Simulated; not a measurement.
**SnO: stress in a strained cell**

Aim: deform SnO (zz strain of +3 %) and compute stress, forces and field gradients with LAPW, PAW and all-electron datasets made for the crystal.

Computed with an electronic-structure code (DFT PBEsol, scalar-relativistic, unless a step's input says otherwise).

**What is known from experiment.**

The phase meant is tetragonal SnO (α-PbO type, P4/nmm). In ¹¹⁹Sn Mössbauer spectra of a reference powder, the major doublet has a quadrupole splitting of 1.38 ± 0.01 mm/s, stable from 20 to 300 K, and an isomer shift relative to BaSnO₃ that rises on cooling to 2.85 ± 0.01 mm/s at 20 K [1].

Resistivity of polycrystalline powder places the insulator–metal transition near 6 GPa, or near 5 GPa in the same paper's phase diagram [5]; earlier infrared and x-ray work quoted there gives about 5 GPa at room temperature, without structural change [5]. The superconducting onset is 1.3 K at 5.8 GPa and 1.7 K at 7.9 GPa, where zero resistivity is reached at 0.8 K [5]. By the criterion of a 10% resistivity drop, Tc peaks at 1.4 K at 9.3 GPa and falls to about 0.4 K at 16.2 GPa [5].

Tauc plots give an indirect gap of 0.68 eV from photoconductance of an ALD-grown transistor channel containing minority SnO₂, and a direct gap of 2.9 eV from absorption of an ALD film [6]. The exponent printed for the direct plot is that of an indirect gap, but the result lies near the usual direct gap of about 2.7 eV.

Unintentionally doped (001) MBE films have in-plane Seebeck coefficients at room temperature of 480 ± 45 and 523 ± 7 μV/K on YSZ(001), and 616 ± 26 μV/K for a textured film on Al₂O₃(0001), at Hall hole densities of 2.5, 3.8 and 4.8 × 10¹⁸ cm⁻³ respectively [2]. This rise with hole density is the reverse of simple single-band behaviour, so the films do not form a plain doping series.

A sputtered film annealed in air shows Raman peaks at 112.1 and 211 cm⁻¹, assigned to A1g and B1g respectively [4]; the positions are as usual, but the accepted labels are the reverse.

In mixed-valence films under copper oxide, the fitted Sn²⁺ 4d5/2 and 4d3/2 levels lie at 25.6 and 26.7 eV [4]. A calculation without spin-orbit coupling gives a single 4d level, to be compared with their weighted mean, about 0.4 eV deeper than 4d5/2.

Least secure are two XPS features of a mixed SnO₂/SnO powder: an O 1s component at 530.1 eV, which overlaps strongly with that of SnO₂, and a valence-band shoulder near 2.8 eV, attributed to Sn 5s-derived states of SnO by comparison with a summed spectrum [3].

Sources

[1] "Debye Temperature Evaluation for Secondary Battery Cathode of α-SnxFe1−xOOH Nanoparticles Derived from the 57Fe- and 119Sn-Mössbauer Spectra" (2024, doi:10.3390/ijms25052488)
[2] "Plasma-assisted molecular beam epitaxy of SnO(001) films: Metastability, hole transport properties, Seebeck coefficient, and effective hole mass" (2020, arXiv:2007.13448)
[3] "Structural and electronic phase evolution of Tin dioxide" (2016, arXiv:1606.08137)
[4] "Low Temperature Processed Complementary Metal Oxide Semiconductor (CMOS) Device by Oxidation Effect from Capping Layer" (2015, doi:10.1038/srep09617)
[5] "Superconductivity in SnO: a Nonmagnetic Analog to Fe-based Superconductors?" (2010, arXiv:1009.3787)
[6] "Defect density of states of tin oxide and copper oxide p-type thin-film transistors" (2024, arXiv:2412.09533)

This is context; the session makes no direct comparison.

### Step 1. Starting point

Symmetry: P4/nmm, No. 129, tetragonal system. The conventional cell has a = 3.802 Å, b = 3.802 Å, c = 4.836 Å, α = 90.00°, β = 90.00°, γ = 90.00°. Around Sn (site symmetry 4mm) lie 4 O at 2.22 Å. O (site symmetry -4m2) is surrounded by 4 Sn at 2.22 Å.

As a file:

```cif
data_structure
_symmetry_space_group_name_H-M 'P 1'
_symmetry_Int_Tables_number 1
_cell_length_a 3.8020
_cell_length_b 3.8020
_cell_length_c 4.8360
_cell_angle_alpha 90.000
_cell_angle_beta 90.000
_cell_angle_gamma 90.000
_cell_volume 69.91
loop_
_atom_site_label
_atom_site_type_symbol
_atom_site_fract_x
_atom_site_fract_y
_atom_site_fract_z
_atom_site_occupancy
Sn1 Sn 0.00000 0.50000 0.23850 1
Sn2 Sn 0.50000 0.00000 0.76150 1
O1 O 0.00000 0.00000 0.00000 1
O2 O 0.50000 0.50000 0.00000 1
```

Atoms are numbered in the order of the input: Sn1, Sn2, O3, O4.

### Step 2. The deformed structure

Space group P4/nmm before, P4/nmm after.

### Step 3. LAPW, all electrons

input.yaml

```yaml
crystal:
  lattice:
    - [3.802, 0.0, 0.0]
    - [0.0, 3.802, 0.0]
    - [0.0, 0.0, 4.98108]
  atoms:
    - { symbol: Sn, position: [0.0, 0.5, 0.2385] }
    - { symbol: Sn, position: [0.5, 0.0, 0.7615] }
    - { symbol: O, position: [0.0, 0.0, 0.0] }
    - { symbol: O, position: [0.5, 0.5, 0.0] }
kpoints:
  mp_grid: { grid: [8, 8, 6] }
  band_path:
    path:
      - [0.0, 0.0, 0.0]
      - [0.0, 0.5, 0.0]
      - [0.5, 0.5, 0.0]
      - [0.0, 0.0, 0.0]
      - [0.0, 0.0, 0.5]
      - [0.0, 0.5, 0.5]
      - [0.5, 0.5, 0.5]
      - [0.0, 0.0, 0.5]
      - [0.0, 0.5, 0.0]
    npoints: 5
scf:
  occupations: { method: fermi_dirac, width: 0.01 }
hamiltonian:
  xc: pbesol
  pseudopotentials: { kind: all_electron, lapw: { basis_error: 0.001 } }
output:
  forces: true
  stress: true
  eigenvalues: true
```

The run is started by

```console
$ dft run input.yaml --threads 1 --pin off --max-ram 6144MiB --backend cpu --events-out ev --progress --plain --runs-dir out
```

Standard output (excerpt; [...] marks lines left out):

```text
LAPW: plane waves up to 9.438 Å⁻¹, error target 1.0e-3 eV per atom; small_component_spin mean_spin; O in spheres of 0.994 Å, 8 of its electrons in bands, Dirac shells []; Sn in spheres of 1.247 Å, 22 of its electrons in bands, Dirac shells []
[...]
Pseudopotentials: kind: all_electron
Pseudopotential: Sn, LAPW, valence charge 22, Koelling and Harmon's equation, gaussian nucleus
Pseudopotential: O, LAPW, valence charge 8, Koelling and Harmon's equation, gaussian nucleus
Functional definition: PBEsol
[...]
Crystal: 4 atoms, lattice volume = 72.003 Å³
Basis set: ecut = 339.36390488139307 eV, 1035 PW (Γ), exchange–correlation at level 2
Bands: 36, of which v1, the nominal top of the filled ones, is band 30 counted from 1 (29 counted from 0)
Symmetry: 16 space group operations
Space group: P4/nmm (ITA 129), of the structure as read, at distance tolerance 4.2e-5 Å
k-points: 60 of 384
[...]
SCF iter   1: F=—  HF=-340117.287900 eV  |F-HF|=—  |Δ(HF+E_count)|=         —  Δρ=8.34e-2  dr2=7.31e0  ethr=1.22e-2  ⟨swp⟩=2.0  Hψ=13944  notcnv=0
[...]
the basis was enlarged: its passes take 618.4 KiB over the memory plan, 1 of 1 planned eigensolver slots
[...]
SCF iter   9: F=-340113.795793 eV  HF=-340113.795793 eV  |F-HF|=3.37e-8  |Δ(HF+E_count)|=   4.46e-7  Δρ=4.89e-6  dr2=3.32e-8  ethr=2.47e-9  ⟨swp⟩=2.1  Hψ=6128  notcnv=0
[...]
NSCF: frozen V_eff on 41 k-points
SCF converged after 9 iterations
Free energy (F): -340113.795793 eV
[...]
E sigma→0 (E₀):  -340113.795724 eV
Entropy (-TS):   -0.000139 eV (-0.035 meV/atom)
Fermi energy:    11.684625 eV
[...]
--- Forces (eV/Å), atoms counted from 1 ---
  atom   1  Sn     0.00000000     0.00000000    -0.49189365
  atom   2  Sn     0.00000000     0.00000000     0.49189365
  atom   3  O     -0.00000000     0.00000000    -0.00000000
  atom   4  O     -0.00000000     0.00000000     0.00000000
[...]
--- Stress (GPa, compression-positive) ---
       -1.681372       0.000000       0.000000
        0.000000      -1.681372       0.000000
        0.000000       0.000000      -3.721569
  P = ⅓ Tr σ = -2.3614 GPa (-23.614 kbar)
--- Band table (eV; the first three rows and the last of 60) ---
[...]
```

It took 61 s on 1 thread of Arm Neoverse V2, shared host; peak memory 0.62 GiB.

Result: pressure -2.36 GPa; no gap; largest force 0.492 eV/Å.

### Step 4. PAW with frozen cores

input.yaml

```yaml
crystal:
  lattice:
    - [3.802, 0.0, 0.0]
    - [0.0, 3.802, 0.0]
    - [0.0, 0.0, 4.98108]
  atoms:
    - { symbol: Sn, position: [0.0, 0.5, 0.2385] }
    - { symbol: Sn, position: [0.5, 0.0, 0.7615] }
    - { symbol: O, position: [0.0, 0.0, 0.0] }
    - { symbol: O, position: [0.5, 0.5, 0.0] }
kpoints:
  mp_grid: { grid: [8, 8, 6] }
scf:
  occupations: { method: fermi_dirac, width: 0.01 }
hamiltonian:
  xc: pbesol
  pseudopotentials: { kind: paw }
output:
  forces: true
  stress: true
  eigenvalues: true
  efg: { contact_densities: true }
  write_density: true
  write_potential: true
  elf: true
  volumetric_format: npy
```

The run is started by

```console
$ dft run input.yaml --threads 1 --pin off --max-ram 6144MiB --backend cpu --events-out ev --progress --plain --runs-dir out
```

Standard output (excerpt; [...] marks lines left out):

```text
Sn: output.efg is read without spin–orbit coupling, which moves field gradients at and beside such atoms by some per cent and up to a factor of two; PAW files take it under magnetization.noncollinear and magnetization.spin_orbit
[...]
Pseudopotentials: kind: paw
Pseudopotential: Sn, paw, valence charge 14, recommended cutoff 420 eV (normal)
Pseudopotential: O, paw, valence charge 6, recommended cutoff 420 eV (normal)
Functional definition: PBEsol
[...]
Crystal: 4 atoms, lattice volume = 72.003 Å³
Basis set: ecut = 420 eV, 1401 PW (Γ), exchange–correlation on 54×54×72 points (8 copies of the dense FFT grid, shifted against one another)
Bands: 24, of which v1, the nominal top of the filled ones, is band 20 counted from 1 (19 counted from 0)
Symmetry: 16 space group operations
Space group: P4/nmm (ITA 129), of the structure as read, at distance tolerance 4.2e-5 Å
k-points: 60 of 384
[...]
--- Stress (GPa, compression-positive) ---
       -1.646884       0.000000       0.000000
        0.000000      -1.646884       0.000000
        0.000000       0.000000      -3.707207
  P = ⅓ Tr σ = -2.3337 GPa (-23.337 kbar)
--- PAW observables at the nuclei: V_zz in 10²¹ V/m², potentials from the cell's mean, atoms counted from 1 ---
  atom   1  Sn V_zz =   -17.467614   η = 0.0000   by run symmetry: allowed
            electrostatic potential = -8172.432262 V   contact ρ = 1234636.251596 e/Å³
  atom   2  Sn V_zz =   -17.467614   η = 0.0000   by run symmetry: allowed
            electrostatic potential = -8172.432262 V   contact ρ = 1234636.251596 e/Å³
  atom   3  O  V_zz =    +0.996326   η = 0.0000   by run symmetry: allowed
            electrostatic potential = -624.712494 V   contact ρ = 2145.796250 e/Å³
  atom   4  O  V_zz =    +0.996326   η = 0.0000   by run symmetry: allowed
            electrostatic potential = -624.712494 V   contact ρ = 2145.796250 e/Å³
--- Band table (eV; the first three rows and the last of 60) ---
[... band rows left out ...]
[...]
```

It took 8.8 s on 1 thread of Arm Neoverse V2, shared host; peak memory 0.42 GiB.

This run gives: pressure -2.33 GPa; no gap; largest force 0.488 eV/Å; Vzz Sn1 -17.47 (η = 0.00), O3 1.00 (η = 0.00) (10²¹ V/m²).

Density in a lattice plane of the grid's cell (edges 3.80 and 4.98 Å, at 0.000 of the third edge), which holds Sn and O.

Ten even steps from '0' (0.02 e/Å³) to '9' (15.80 e/Å³):
```
332000000000000023
111000001110000011
000000023432000000
000000137873100000
000000148984100000
000000135653100000
000000012221000000
000000000000000000
000000000000000000
000000000000000000
000000000000000000
000000000000000000
000000000000000000
000000000000000000
000000000000000000
000000000000000000
000000000000000000
110000000000000001
331000000000000013
442100000000000124
```
Columns run along the first of these edges and rows up along the second, over one cell in 18 and 20 even steps from the bottom left corner. Atoms in the plane (fractional): Sn at (0.50, 0.76), O at (0.00, 0.00).

ELF in the same plane.

Ten even steps from '0' (0.00) to '9' (0.81):
```
679973222222237997
999852222222225899
998532210001223589
654222200000222245
222233200000233222
112344310001344321
012445432123454421
002465554445556420
001367666666676310
001246888888864210
000124688988642100
000011246664211000
000000112221100000
110000000000000001
221100000000000112
665321000000012356
998642000000024689
999863100000136899
679984210001248997
259985211111258995
```
Columns run along the first of these edges and rows up along the second, over one cell in 18 and 20 even steps from the bottom left corner. Atoms in the plane (fractional): Sn at (0.50, 0.76), O at (0.00, 0.00).

Both are smooth fields of the valence electrons: close to the nuclei they are not physical.

Outside the cores ELF peaks at 0.83 in the shell around O, 0.6 Å from O; 0.74 beside Sn, off the lines to its neighbours, 1.4 Å from Sn.

[end of part 1 of 2]
